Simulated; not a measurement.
# K2CO3: one candidate structure, part 2 of 3

Aim: relax K2CO3 from this start, structure listed in a database for this formula (C2/c, No. 15), and see where it ends.

DFT PBE, scalar-relativistic, plane waves, PAW. The steps go on from the part before.

## (3) Full relaxation

File input.yaml:

```yaml
crystal:
  lattice:
    - [2.797931238, -5.01458379, 0.0]
    - [2.797931238, 5.01458379, 0.0]
    - [-1.2818407465, 0.0, 6.5823425275]
  atoms:
    - { symbol: K, position: [0.3345068, 0.6654932, 0.75] }
    - { symbol: K, position: [0.6654932, 0.3345068, 0.25] }
    - { symbol: K, position: [0.0, 0.0, 0.5] }
    - { symbol: K, position: [0.0, 0.0, 0.0] }
    - { symbol: C, position: [0.33237716, 0.66762284, 0.25] }
    - { symbol: C, position: [0.66762284, 0.33237716, 0.75] }
    - { symbol: O, position: [0.77577675, 0.56901181, 0.68695257] }
    - { symbol: O, position: [0.79686203, 0.20313797, 0.75] }
    - { symbol: O, position: [0.20313797, 0.79686203, 0.25] }
    - { symbol: O, position: [0.22422325, 0.43098819, 0.31304743] }
    - { symbol: O, position: [0.43098819, 0.22422325, 0.81304743] }
    - { symbol: O, position: [0.56901181, 0.77577675, 0.18695257] }
basis:
  ecutwfc: 420
kpoints:
  mp_grid: { grid: [6, 6, 4] }
hamiltonian:
  xc: pbe
scf:
  occupations: { method: gaussian, width: 0.02 }
output:
  forces: true
  stress: true
  eigenvalues: true
relax:
  adjacent_minimum: "off"
  f_tol: 0.01
  max_steps: 80
  cell: { stress_tol: 0.05 }
```

The run is started by

```bash
dft run input.yaml --threads 1 --pin off --max-ram 2560MiB --backend cpu --events-out ev --progress --plain --runs-dir out
```

What it wrote:

```text
Warning: RAYON_NUM_THREADS=1 ignored (pool sized by the plan → 1); use --threads N
Engine: dft, aarch64-unknown-linux-gnu
Pseudopotentials: kind: paw
Pseudopotential: K, paw, valence charge 9, recommended cutoff 420 eV (normal), K.paw
Pseudopotential: C, paw, valence charge 4, recommended cutoff 420 eV (normal), C.paw
Pseudopotential: O, paw, valence charge 6, recommended cutoff 420 eV (normal), O.paw
Functional definition: PBE
  parameter kappa = 0.804
  parameter beta = 0.06672455060314922
  exchange = pbe_x(kappa = kappa, mu = beta*pi^2/3)
  correlation = pbe_c(beta = beta)
Crystal: 12 atoms, lattice volume = 184.707 Å³
Basis set: ecut = 420 eV, 3601 PW (Γ), exchange–correlation on 80×80×90 points (8 copies of the dense FFT grid, shifted against one another)
Bands: 52, of which v1, the nominal top of the filled ones, is band 40 counted from 1 (39 counted from 0)
Symmetry: 4 space group operations
Space group: C2/c (ITA 15), of the structure as read, at distance tolerance 5.7e-5 Å
k-points: 47 of 144
Non-local potential: K, projectors of the file, l = 0: 3, l = 1: 2, l = 2: 2
Non-local potential: C, projectors of the file, l = 0: 2, l = 1: 2, l = 2: 1
Non-local potential: O, projectors of the file, l = 0: 2, l = 1: 2, l = 2: 1
PAW form: soft (Blöchl's): semilocal exchange-correlation on the pseudo side does not see the compensation charge
PAW one-centre angular grid: K, 110 points (default); XC on 64 Gauss nodes
PAW one-centre angular grid: C, 110 points (default); XC on 64 Gauss nodes
PAW one-centre angular grid: O, 110 points (default); XC on 64 Gauss nodes
Initial density: superposition of atomic densities (neutral atoms: chi_scale 0, normalization atom), corrected by the library's trained network
Initial wavefunctions: pseudopotential atomic-orbital guess
Functional: x = pbe(κ = 0.804, μ = 0.2195149727645171), c = pbe(β = 0.06672455060314922)
SCF iter   1: F=—  HF=-10064.038768 eV  |F-HF|=—  |Δ(HF+E_count)|=         —  Δρ=1.13e-3  dr2=1.14e-3  ethr=1.77e-3  ⟨swp⟩=7.7  Hψ=11394  notcnv=0  defer=14
preconditioner: auto → Resta (q_TF=auto, 2.373 Å⁻¹)  ε∞=3.1  [insulator: Δε(μ)=4.130 eV  Ē_g=16.124 eV  σ=0.020 eV  W_gap=1.00  n_scr=42 (ndim 8)  ℏωp=23.2 eV  f_vac=0.087  D(μ)=0.00/eV (n_scr^D=0)  ε∞_Penn≈3.1]
SCF iter   2: F=—  HF=-10064.038888 eV  |F-HF|=—  |Δ(HF+E_count)|=   1.19e-4  Δρ=5.88e-4  dr2=2.73e-4  ethr=1.42e-6  ⟨swp⟩=3.0  Hψ=5309  notcnv=0  defer=298
SCF iter   3: F=—  HF=-10064.039633 eV  |F-HF|=—  |Δ(HF+E_count)|=   7.45e-4  Δρ=2.67e-4  dr2=7.75e-5  ethr=3.41e-7  ⟨swp⟩=2.5  Hψ=3451  notcnv=0  defer=298
SCF iter   4: F=—  HF=-10064.039924 eV  |F-HF|=—  |Δ(HF+E_count)|=   2.91e-4  Δρ=7.17e-5  dr2=7.19e-6  ethr=9.68e-8  ⟨swp⟩=2.0  Hψ=3746  notcnv=0  defer=298
SCF iter   5: F=—  HF=-10064.039926 eV  |F-HF|=—  |Δ(HF+E_count)|=   1.61e-6  Δρ=2.35e-5  dr2=1.09e-6  ethr=8.98e-9  ⟨swp⟩=2.0  Hψ=3687  notcnv=0  defer=298
SCF iter   6: F=—  HF=-10064.039926 eV  |F-HF|=—  |Δ(HF+E_count)|=   8.12e-7  Δρ=7.99e-6  dr2=1.29e-7  ethr=1.36e-9  ⟨swp⟩=2.1  Hψ=3545  notcnv=0  defer=298
SCF iter   7: F=-10064.039926 eV  HF=-10064.039927 eV  |F-HF|=2.14e-8  |Δ(HF+E_count)|=   7.04e-8  Δρ=5.51e-6  dr2=4.05e-8  ethr=1.25e-10  ⟨swp⟩=10.9  Hψ=11575  notcnv=0
SCF 1 converged in 7 iterations: F = -10064.039926 eV  dr2 = 4.05e-8
relax step   1: F+E_penalty+E_count = -10064.03992648 eV  Δ(F+E_penalty+E_count) = +0.000e0 eV  max|allowed force component| = 1.758e-1 eV/Å  Δτ_max = 0.0000 Å  P = +2.505 GPa  Ω = 184.707 Å³  (7 SCF iters, dr2 threshold 1.00e-7 eV, accepted)
Crystal: 12 atoms, lattice volume = 199.755 Å³
Basis set: ecut = 420 eV, 3925 PW (Γ), exchange–correlation on 80×80×90 points (8 copies of the dense FFT grid, shifted against one another)
Initial density: handed on by an earlier stage of this run
Initial wavefunctions: those handed on with the density
iter 1 solved again at ethr=1.07e-4 eV; its pass at ethr=3.10e-3 eV (dr2=8.55e-2 eV) is discarded
SCF iter   1: F=—  HF=-10064.066190 eV  |F-HF|=—  |Δ(HF+E_count)|=         —  Δρ=7.66e-3  dr2=7.98e-2  ethr=1.07e-4  ⟨swp⟩=3.2  Hψ=11591  notcnv=0  defer=1
preconditioner: auto → Resta (q_TF=auto, 2.342 Å⁻¹)  ε∞=3.0  [insulator: Δε(μ)=3.830 eV  Ē_g=15.893 eV  σ=0.020 eV  W_gap=1.00  n_scr=42 (ndim 8)  ℏωp=22.3 eV  f_vac=0.125  D(μ)=0.00/eV (n_scr^D=0)  ε∞_Penn≈3.0]
SCF iter   2: F=—  HF=-10064.049174 eV  |F-HF|=—  |Δ(HF+E_count)|=   1.70e-2  Δρ=3.87e-3  dr2=2.06e-2  ethr=9.97e-5  ⟨swp⟩=3.2  Hψ=4070  notcnv=0
SCF iter   3: F=—  HF=-10064.045996 eV  |F-HF|=—  |Δ(HF+E_count)|=   3.18e-3  Δρ=1.62e-3  dr2=4.86e-3  ethr=2.57e-5  ⟨swp⟩=3.2  Hψ=4296  notcnv=0
SCF iter   4: F=—  HF=-10064.045222 eV  |F-HF|=—  |Δ(HF+E_count)|=   7.74e-4  Δρ=5.60e-4  dr2=6.48e-4  ethr=6.08e-6  ⟨swp⟩=2.1  Hψ=4566  notcnv=0
SCF iter   5: F=—  HF=-10064.045303 eV  |F-HF|=—  |Δ(HF+E_count)|=   8.13e-5  Δρ=1.43e-4  dr2=4.38e-5  ethr=8.10e-7  ⟨swp⟩=2.0  Hψ=3303  notcnv=0
SCF iter   6: F=—  HF=-10064.045342 eV  |F-HF|=—  |Δ(HF+E_count)|=   3.85e-5  Δρ=2.61e-5  dr2=1.53e-6  ethr=5.48e-8  ⟨swp⟩=2.0  Hψ=4000  notcnv=0
SCF iter   7: F=-10064.045343 eV  HF=-10064.045344 eV  |F-HF|=1.60e-7  |Δ(HF+E_count)|=   2.08e-6  Δρ=1.44e-5  dr2=3.28e-7  ethr=1.50e-9  ⟨swp⟩=8.1  Hψ=11598  notcnv=0
SCF 2 converged in 7 iterations: F = -10064.045343 eV  dr2 = 3.28e-7
relax step   2: F+E_penalty+E_count = -10064.04534345 eV  Δ(F+E_penalty+E_count) = -5.417e-3 eV  max|allowed force component| = 2.779e-1 eV/Å  Δτ_max = 0.0437 Å  P = -0.644 GPa  Ω = 199.755 Å³  energy of the carried Pulay correction = -3.901e-2 eV  (7 SCF iters, dr2 threshold 1.20e-6 eV, accepted)
Crystal: 12 atoms, lattice volume = 194.861 Å³
Basis set: ecut = 420 eV, 3837 PW (Γ), exchange–correlation on 80×80×90 points (8 copies of the dense FFT grid, shifted against one another)
iter 1 solved again at ethr=1.84e-5 eV; its pass at ethr=3.10e-3 eV (dr2=1.47e-2 eV) is discarded
SCF iter   1: F=—  HF=-10064.083180 eV  |F-HF|=—  |Δ(HF+E_count)|=         —  Δρ=3.48e-3  dr2=1.38e-2  ethr=1.84e-5  ⟨swp⟩=2.9  Hψ=11792  notcnv=0
preconditioner: auto → Resta (q_TF=auto, 2.352 Å⁻¹)  ε∞=3.0  [insulator: Δε(μ)=3.829 eV  Ē_g=15.921 eV  σ=0.020 eV  W_gap=1.00  n_scr=42 (ndim 8)  ℏωp=22.6 eV  f_vac=0.101  D(μ)=0.00/eV (n_scr^D=0)  ε∞_Penn≈3.0]
SCF iter   2: F=—  HF=-10064.080072 eV  |F-HF|=—  |Δ(HF+E_count)|=   3.11e-3  Δρ=1.65e-3  dr2=2.68e-3  ethr=1.72e-5  ⟨swp⟩=2.8  Hψ=4317  notcnv=0
SCF iter   3: F=—  HF=-10064.079706 eV  |F-HF|=—  |Δ(HF+E_count)|=   3.67e-4  Δρ=5.95e-4  dr2=5.54e-4  ethr=3.36e-6  ⟨swp⟩=2.0  Hψ=3427  notcnv=0
SCF iter   4: F=—  HF=-10064.079689 eV  |F-HF|=—  |Δ(HF+E_count)|=   1.64e-5  Δρ=2.06e-4  dr2=8.77e-5  ethr=6.93e-7  ⟨swp⟩=2.0  Hψ=4028  notcnv=0
SCF iter   5: F=—  HF=-10064.079691 eV  |F-HF|=—  |Δ(HF+E_count)|=   2.00e-6  Δρ=6.41e-5  dr2=8.11e-6  ethr=1.10e-7  ⟨swp⟩=2.0  Hψ=3297  notcnv=0
SCF iter   6: F=—  HF=-10064.079695 eV  |F-HF|=—  |Δ(HF+E_count)|=   3.77e-6  Δρ=3.89e-5  dr2=2.11e-6  ethr=1.01e-8  ⟨swp⟩=2.0  Hψ=4136  notcnv=0
SCF iter   7: F=-10064.079695 eV  HF=-10064.079695 eV  |F-HF|=1.02e-7  |Δ(HF+E_count)|=   3.54e-7  Δρ=6.29e-6  dr2=7.91e-8  ethr=1.50e-9  ⟨swp⟩=7.9  Hψ=11273  notcnv=0
SCF 3 converged in 7 iterations: F = -10064.079695 eV  dr2 = 7.91e-8
relax step   3: F+E_penalty+E_count = -10064.07969545 eV  Δ(F+E_penalty+E_count) = -3.435e-2 eV  max|allowed force component| = 7.782e-2 eV/Å  Δτ_max = 0.0199 Å  P = +0.038 GPa  Ω = 194.861 Å³  energy of the carried Pulay correction = -2.666e-2 eV  (7 SCF iters, dr2 threshold 1.20e-6 eV, accepted)
[... from here on, the SCF cycles and remarks between the steps are left out ...]
relax step   4: F+E_penalty+E_count = -10064.08139218 eV  Δ(F+E_penalty+E_count) = -1.697e-3 eV  max|allowed force component| = 9.638e-3 eV/Å  Δτ_max = 0.0099 Å  P = +0.044 GPa  Ω = 194.532 Å³  energy of the carried Pulay correction = -2.582e-2 eV  (6 SCF iters, dr2 threshold 3.79e-7 eV, accepted)
relax step   5: F+E_penalty+E_count = -10064.08096492 eV  Δ(F+E_penalty+E_count) = +4.273e-4 eV  max|allowed force component| = 1.050e-2 eV/Å  Δτ_max = 0.0097 Å  P = +0.008 GPa  Ω = 194.837 Å³  energy of the carried Pulay correction = -2.660e-2 eV  (7 SCF iters, dr2 threshold 1.77e-8 eV, accepted)
relax step   6: F+E_penalty+E_count = -10064.08094556 eV  Δ(F+E_penalty+E_count) = +1.937e-5 eV  max|allowed force component| = 5.582e-3 eV/Å  Δτ_max = 0.0015 Å  P = -0.000 GPa  Ω = 194.853 Å³  energy of the carried Pulay correction = -2.664e-2 eV  (6 SCF iters, dr2 threshold 6.89e-9 eV, accepted)
relax step   7: F+E_penalty+E_count = -10064.11994074 eV  Δ(F+E_penalty+E_count) = -3.900e-2 eV  max|allowed force component| = 5.640e-3 eV/Å  Δτ_max = 0.0000 Å  P = +0.314 GPa  Ω = 194.853 Å³  stress off target by 5.18e-1 GPa  SCF on the basis re-selected at this cell (its energy is not comparable with the rows above)  (6 SCF iters)
relax step   8: F+E_penalty+E_count = -10064.11832831 eV  Δ(F+E_penalty+E_count) = +1.612e-3 eV  max|allowed force component| = 2.515e-2 eV/Å  Δτ_max = 0.0129 Å  P = +0.099 GPa  Ω = 196.867 Å³  energy of the carried Pulay correction = -5.865e-3 eV  (5 SCF iters, dr2 threshold 6.70e-7 eV, accepted)
relax step   9: F+E_penalty+E_count = -10064.11652530 eV  Δ(F+E_penalty+E_count) = +1.803e-3 eV  max|allowed force component| = 1.975e-2 eV/Å  Δτ_max = 0.0061 Å  P = +0.002 GPa  Ω = 197.588 Å³  energy of the carried Pulay correction = -8.074e-3 eV  (6 SCF iters, dr2 threshold 5.36e-8 eV, accepted)
relax step  10: F+E_penalty+E_count = -10064.11640883 eV  Δ(F+E_penalty+E_count) = +1.165e-4 eV  max|allowed force component| = 4.541e-3 eV/Å  Δτ_max = 0.0014 Å  P = +0.002 GPa  Ω = 197.630 Å³  energy of the carried Pulay correction = -8.207e-3 eV  (5 SCF iters, dr2 threshold 2.44e-8 eV, accepted)
relax step  11: F+E_penalty+E_count = -10064.12571872 eV  Δ(F+E_penalty+E_count) = -9.310e-3 eV  max|allowed force component| = 4.446e-3 eV/Å  Δτ_max = 0.0000 Å  P = +0.037 GPa  Ω = 197.630 Å³  stress off target by 1.12e-1 GPa  SCF on the basis re-selected at this cell (its energy is not comparable with the rows above)  (7 SCF iters)
relax step  12: F+E_penalty+E_count = -10064.12468631 eV  Δ(F+E_penalty+E_count) = +1.032e-3 eV  max|allowed force component| = 4.392e-3 eV/Å  Δτ_max = 0.0067 Å  P = +0.028 GPa  Ω = 198.055 Å³  energy of the carried Pulay correction = -1.328e-3 eV  (7 SCF iters, dr2 threshold 3.13e-8 eV, accepted)
relax step  13: F+E_penalty+E_count = -10064.12605961 eV  Δ(F+E_penalty+E_count) = -1.373e-3 eV  max|allowed force component| = 4.443e-3 eV/Å  Δτ_max = 0.0000 Å  P = +0.032 GPa  Ω = 198.055 Å³  stress off target by 5.16e-2 GPa  SCF on the basis re-selected at this cell (its energy is not comparable with the rows above)  (5 SCF iters)
relax step  14: F+E_penalty+E_count = -10064.12534250 eV  Δ(F+E_penalty+E_count) = +7.171e-4 eV  max|allowed force component| = 1.985e-2 eV/Å  Δτ_max = 0.0037 Å  P = +0.005 GPa  Ω = 198.315 Å³  energy of the carried Pulay correction = -7.262e-4 eV  (7 SCF iters, dr2 threshold 6.67e-9 eV, accepted)
relax step  15: F+E_penalty+E_count = -10064.12513461 eV  Δ(F+E_penalty+E_count) = +2.079e-4 eV  max|allowed force component| = 1.526e-3 eV/Å  Δτ_max = 0.0036 Å  P = -0.006 GPa  Ω = 198.406 Å³  energy of the carried Pulay correction = -9.686e-4 eV  (6 SCF iters, dr2 threshold 2.46e-8 eV, accepted)
iter 1 solved again at ethr=3.33e-8 eV; its pass at ethr=3.10e-3 eV (dr2=2.66e-5 eV) is discarded
SCF iter   1: F=—  HF=-10064.125768 eV  |F-HF|=—  |Δ(HF+E_count)|=         —  Δρ=2.99e-5  dr2=9.09e-8  ethr=3.33e-8  ⟨swp⟩=4.0  Hψ=19418  notcnv=0
SCF iter   2: F=—  HF=-10064.126069 eV  |F-HF|=—  |Δ(HF+E_count)|=   3.00e-4  Δρ=1.49e-5  dr2=2.05e-8  ethr=1.14e-10  ⟨swp⟩=2.9  Hψ=4699  notcnv=0
SCF iter   3: F=—  HF=-10064.126082 eV  |F-HF|=—  |Δ(HF+E_count)|=   1.33e-5  Δρ=2.58e-6  dr2=3.89e-9  ethr=2.56e-11  ⟨swp⟩=2.0  Hψ=4136  notcnv=0
SCF iter   4: F=—  HF=-10064.126082 eV  |F-HF|=—  |Δ(HF+E_count)|=   2.39e-7  Δρ=8.36e-7  dr2=5.53e-10  ethr=4.86e-12  ⟨swp⟩=2.0  Hψ=4136  notcnv=0
SCF iter   5: F=-10064.126082 eV  HF=-10064.126082 eV  |F-HF|=1.29e-10  |Δ(HF+E_count)|=   1.66e-8  Δρ=1.57e-7  dr2=2.52e-11  ethr=1.00e-12  ⟨swp⟩=6.4  Hψ=9564  notcnv=0
SCF 16 converged in 5 iterations: F = -10064.126082 eV  dr2 = 2.52e-11
relax step  16: F+E_penalty+E_count = -10064.12608215 eV  Δ(F+E_penalty+E_count) = -9.475e-4 eV  max|allowed force component| = 1.535e-3 eV/Å  Δτ_max = 0.0000 Å  P = -0.004 GPa  Ω = 198.406 Å³  stress off target by 1.54e-2 GPa  SCF on the basis re-selected at this cell (its energy is not comparable with the rows above)  (5 SCF iters)
basis re-selected at this cell: Δ(F+E_penalty+E_count) = -9.475e-4 eV, ΔP = +0.002 GPa vs the last step (what re-selecting the basis moved, of the pressure what is left beyond the Pulay correction that the steps carried, after the strain that the cell walked since its last selection, with what the two solves' SCF thresholds leave and, on support functions, any second-order correction that the steps lacked; it is no measure of the basis error at this ecutwfc). This SCF's stress stands 1.54e-2 GPa from its target on what of the cell is left free (relax.cell.stress_tol is 5.00e-2 GPa) and its largest allowed force component is 1.53e-3 eV/Å (relax.f_tol is 1.00e-2 eV/Å): within both
SCF converged after 5 iterations
Free energy (F): -10064.126082 eV
Harris-Foulkes:  -10064.126082 eV  (|F-HF|=1.29e-10)
Internal energy: -10064.126082 eV  (E = F + TS)
E sigma→0 (E₀):  -10064.126082 eV
Fermi energy:    5.648310 eV
--- Per-component energies (eV) ---
  E_band       = -575.360129
  E_kinetic    = 2253.368751
  E_local      = -5150.726918  (includes V_loc(G=0)·N_el)
  E_nonlocal   = 392.736686
  E_hartree    = 1809.071763
  E_xc         = -1080.590006
  E_vxc        = -1344.640088  (∫ρ·V_xc dr)
  E_paw        = -4275.285578  (= ΣΔE_a)
  E_vpaw       = -344.256793  (= ΣTr[D̂ρ^β])
  E_aug_tail   = 0.014812  (compensation charges beyond the density's cutoff)
  E_ewald      = -4012.715592
  E_smearing   = -0.000000  (= −TS)
  E_closure    = -0.000000  (closes the sum)
  Σ components = -10064.126082   (vs F -10064.126082, Δ=0.00e0)
--- Forces (eV/Å), atoms counted from 1 ---
  atom   1  K      0.00000000     0.00153481     0.00000000
  atom   2  K     -0.00000000    -0.00153481    -0.00000000
  atom   3  K      0.00000000     0.00000000     0.00000000
  atom   4  K      0.00000000     0.00000000    -0.00000000
  atom   5  C     -0.00000000     0.00031554     0.00000000
  atom   6  C      0.00000000    -0.00031554    -0.00000000
  atom   7  O      0.00101748     0.00040126    -0.00047589
  atom   8  O      0.00000000    -0.00142110    -0.00000000
  atom   9  O      0.00000000     0.00142110     0.00000000
  atom  10  O     -0.00101748    -0.00040126     0.00047589
  atom  11  O     -0.00101748     0.00040126     0.00047589
  atom  12  O      0.00101748    -0.00040126    -0.00047589
  max |Σ_I F_I| component: 0.00e0 eV/Å
--- Stress (GPa, compression-positive) ---
        0.001873       0.000000       0.001938
        0.000000      -0.015371      -0.000000
        0.001938      -0.000000       0.000074
  P = ⅓ Tr σ = -0.0045 GPa (-0.045 kbar)
--- Band table (eV; the first three rows and the last of 47) ---
  k-point 0: bands = ["-25.0226", "-25.0084", "-24.7912", "-24.7439", "-17.6252", "-17.6230", "-14.5330", "-14.5303", "-14.5278", "-14.5204", "-8.6847", "-8.6557", "-8.6180", "-8.6086", "-8.5659", "-8.5229", "-8.5143", "-8.3000", "-8.2883", "-8.2156", "-8.1972", "-8.0589", "-3.8088", "-3.4000", "-1.9228", "-1.9208", "-1.8509", "-1.7256", "-1.7111", "-1.5285", "1.9983", "2.0314", "2.0816", "2.1547", "2.2382", "2.2646", "2.3454", "2.3909", "3.7771", "3.7790", "7.5176", "9.1647", "9.4719", "10.2916", "10.5292", "10.7348", "10.8626", "11.2460", "11.4632", "11.4697", "11.7831", "12.0372"]
  k-point 1: bands = ["-25.0203", "-25.0102", "-24.7846", "-24.7511", "-17.6253", "-17.6237", "-14.5335", "-14.5304", "-14.5250", "-14.5209", "-8.6527", "-8.6428", "-8.6044", "-8.5794", "-8.5711", "-8.5269", "-8.5194", "-8.2878", "-8.2826", "-8.2158", "-8.2083", "-8.1511", "-3.7435", "-3.4558", "-1.8947", "-1.8888", "-1.8337", "-1.7460", "-1.7343", "-1.6020", "2.0179", "2.0420", "2.1039", "2.1314", "2.2349", "2.2848", "2.3454", "2.3841", "3.7765", "3.7778", "7.8534", "9.0774", "9.3969", "10.2142", "10.5069", "10.5862", "11.0070", "11.2730", "11.3067", "11.7807", "11.8506", "11.9404"]
  k-point 2: bands = ["-25.0150", "-25.0150", "-24.7681", "-24.7681", "-17.6249", "-17.6249", "-14.5321", "-14.5321", "-14.5220", "-14.5220", "-8.6445", "-8.6445", "-8.5856", "-8.5856", "-8.5276", "-8.5276", "-8.3841", "-8.3841", "-8.2759", "-8.2759", "-8.2093", "-8.2093", "-3.5950", "-3.5950", "-1.8473", "-1.8473", "-1.7820", "-1.7820", "-1.7401", "-1.7401", "2.0490", "2.0490", "2.1122", "2.1122", "2.2660", "2.2660", "2.3645", "2.3645", "3.7763", "3.7763", "8.6330", "8.6330", "9.4823", "9.4823", "10.6707", "10.6707", "11.2061", "11.2061", "11.6480", "11.6480", "11.8159", "11.8159"]
  k-point 46: bands = ["-25.0111", "-25.0111", "-24.7708", "-24.7708", "-17.6313", "-17.6313", "-14.5416", "-14.5416", "-14.5327", "-14.5327", "-8.6319", "-8.6319", "-8.5579", "-8.5579", "-8.5160", "-8.5160", "-8.3131", "-8.3131", "-8.2920", "-8.2920", "-8.2259", "-8.2259", "-3.4930", "-3.4930", "-1.9226", "-1.9226", "-1.7813", "-1.7813", "-1.7247", "-1.7247", "1.7842", "1.7842", "2.1050", "2.1050", "2.2341", "2.2341", "2.2846", "2.2846", "3.5674", "3.5674", "9.2126", "9.2126", "10.0357", "10.0357", "10.4428", "10.4428", "11.1912", "11.1912", "11.5329", "11.5329", "11.8688", "11.8688"]
--- Relaxed structure (12 steps of the walk, 12 accepted, 4 SCFs on fresh bases) ---
  F+E_penalty+E_count = -10064.12608215 eV   max|allowed force component| = 1.535e-3 eV/Å   (the final SCF, on the basis selected at the relaxed cell)
  cell:  # Å, volume = 198.4065 Å³
    - [2.8430233783170302, -5.0487779820380405, 0.037558822862663675]
    - [2.8430233783170302, 5.0487779820380405, 0.037558822862663606]
    - [-1.214139263477891, -3.972295593335288e-17, 6.8952504473787055]
  atoms:
    - { symbol: K, position: [0.3352075387620843, 0.6647924612379156, 0.75] }
    - { symbol: K, position: [0.6647924612379156, 0.33520753876208437, 0.24999999999999997] }
    - { symbol: K, position: [1.3877787807814457e-17, 1.3877787807814457e-17, 0.5] }
    - { symbol: K, position: [-1.2245268601037833e-21, -1.3185128273356107e-19, 5.490457578771673e-20] }
    - { symbol: C, position: [0.33148533229611976, 0.6685146677038802, 0.25] }
    - { symbol: C, position: [0.6685146677038802, 0.33148533229611976, 0.75] }
    - { symbol: O, position: [0.7811194035257598, 0.5725316027410583, 0.6962275123890443] }
    - { symbol: O, position: [0.7974267960002757, 0.2025732039997243, 0.75] }
    - { symbol: O, position: [0.20257320399972434, 0.7974267960002757, 0.25] }
    - { symbol: O, position: [0.21888059647424007, 0.4274683972589415, 0.30377248761095554] }
    - { symbol: O, position: [0.4274683972589416, 0.21888059647424019, 0.8037724876109557] }
    - { symbol: O, position: [0.5725316027410582, 0.7811194035257597, 0.19622751238904443] }
```

It took 7.7 min on 1 thread of Arm Neoverse V1, shared host; peak memory 0.61 GiB.

The steps of the relaxation:

```csv
step,E - E(step 1) (eV/cell),largest force component (eV/Å),pressure (GPa),volume (Å³)
1,0.0000,0.1758,2.51,184.71
2,-0.0054,0.2779,-0.64,199.76
3,-0.0398,0.0778,0.04,194.86
4,-0.0415,0.0096,0.04,194.53
5,-0.0410,0.0105,0.01,194.84
6,-0.0410,0.0056,0.00,194.85
7,-0.0800,0.0056,0.31,194.85
8,-0.0784,0.0251,0.10,196.87
9,-0.0766,0.0198,0.00,197.59
10,-0.0765,0.0045,0.00,197.63
11,-0.0858,0.0044,0.04,197.63
12,-0.0848,0.0044,0.03,198.06
13,-0.0861,0.0044,0.03,198.06
14,-0.0854,0.0199,0.00,198.31
15,-0.0852,0.0015,-0.01,198.41
16,-0.0862,0.0015,0.00,198.41
```

Step 1 is the start. Steps 7, 11, 13, 16 each repeat the geometry before them on a plane-wave basis chosen anew, so the energy can jump there without any move.

Lengths and angles in the start's conventional setting:

|  | before | after | change |
| --- | --- | --- | --- |
| a (Å) | 5.596 | 5.687 | +1.6 % |
| b (Å) | 10.029 | 10.098 | +0.7 % |
| c (Å) | 6.706 | 7.001 | +4.4 % |
| β (°) | 101.02 | 99.23 | -1.8 % |
| volume (Å³/atom) | 15.39 | 16.53 | +7.4 % |
| shortest distance (Å) | 1.296 | 1.302 | +0.4 % |
| space group (0.01 Å) | C2/c | C2/c | same |

Forces and stress were held to the start's 4 operations: a distortion of lower symmetry was not tested.

[end of part 2 of 3]
